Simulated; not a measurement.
# ScB2: the cost of one run

Program: an electronic-structure code. These are calculated values, not measurements.

2 further runs of the same task are left out: 1 that didn't finish, 1 set aside as unsound or not needed.

### Step 1. The system as given

It takes space group P6/mmm (No. 191, hexagonal). Conventional cell: a = 3.150 Å, b = 3.150 Å, c = 3.520 Å, α = 90.00°, β = 90.00°, γ = 120.00°. Around Sc (site symmetry 6/mmm) lie 12 B at 2.53 Å. Around B (site symmetry -6m2) lie 3 B at 1.82 Å and 6 Sc at 2.53 Å.

Structure file:

```cif
data_structure
_symmetry_space_group_name_H-M 'P6/mmm'
_symmetry_Int_Tables_number 191
_cell_length_a 3.1500
_cell_length_b 3.1500
_cell_length_c 3.5200
_cell_angle_alpha 90.000
_cell_angle_beta 90.000
_cell_angle_gamma 120.000
_cell_volume 30.25
loop_
_atom_site_label
_atom_site_type_symbol
_atom_site_symmetry_multiplicity
_atom_site_Wyckoff_symbol
_atom_site_fract_x
_atom_site_fract_y
_atom_site_fract_z
_atom_site_occupancy
Sc1 Sc 1 a 0.00000 0.00000 0.00000 1
B1 B 2 d 0.33333 0.66667 0.50000 1
```

The structure comes from the Crystallography Open Database.

### Step 2. Another functional, on a distorted cell: PBE

What differs from the listed cell: strain xx, yy, zz, yz, xz, xy = +4.9, +4.9, +4.9, +0.0, +0.0, +0.0 %.

input.yaml reads:

```yaml
crystal:
  lattice:
    - [3.30444449, 0.0, 0.0]
    - [-1.6522222451, 2.8617328738, 0.0]
    - [0.0, 0.0, 3.6925856]
  atoms:
    - { symbol: Sc, position: [0.0, 0.0, 0.0] }
    - { symbol: B, position: [0.3333333333, 0.6666666667, 0.5] }
    - { symbol: B, position: [0.6666666667, 0.3333333333, 0.5] }
basis:
  ecutwfc: 420
kpoints:
  mp_grid: { grid: [15, 15, 12] }
hamiltonian:
  xc: pbe
scf:
  occupations: { method: gaussian, width: 0.1 }
output:
  forces: true
  stress: true
  eigenvalues: true
  write_density: true
  write_potential: true
  elf: true
  volumetric_format: npy
```

The run is started by

```sh
$ dft run input.yaml --threads 1 --pin off --max-ram 1331MiB --backend cpu --events-out ev --progress --plain --runs-dir out
```

What time and memory should one allow on 1 thread of an Arm CPU, shared host?

About 6.5 s, with a peak of 0.35 GiB.
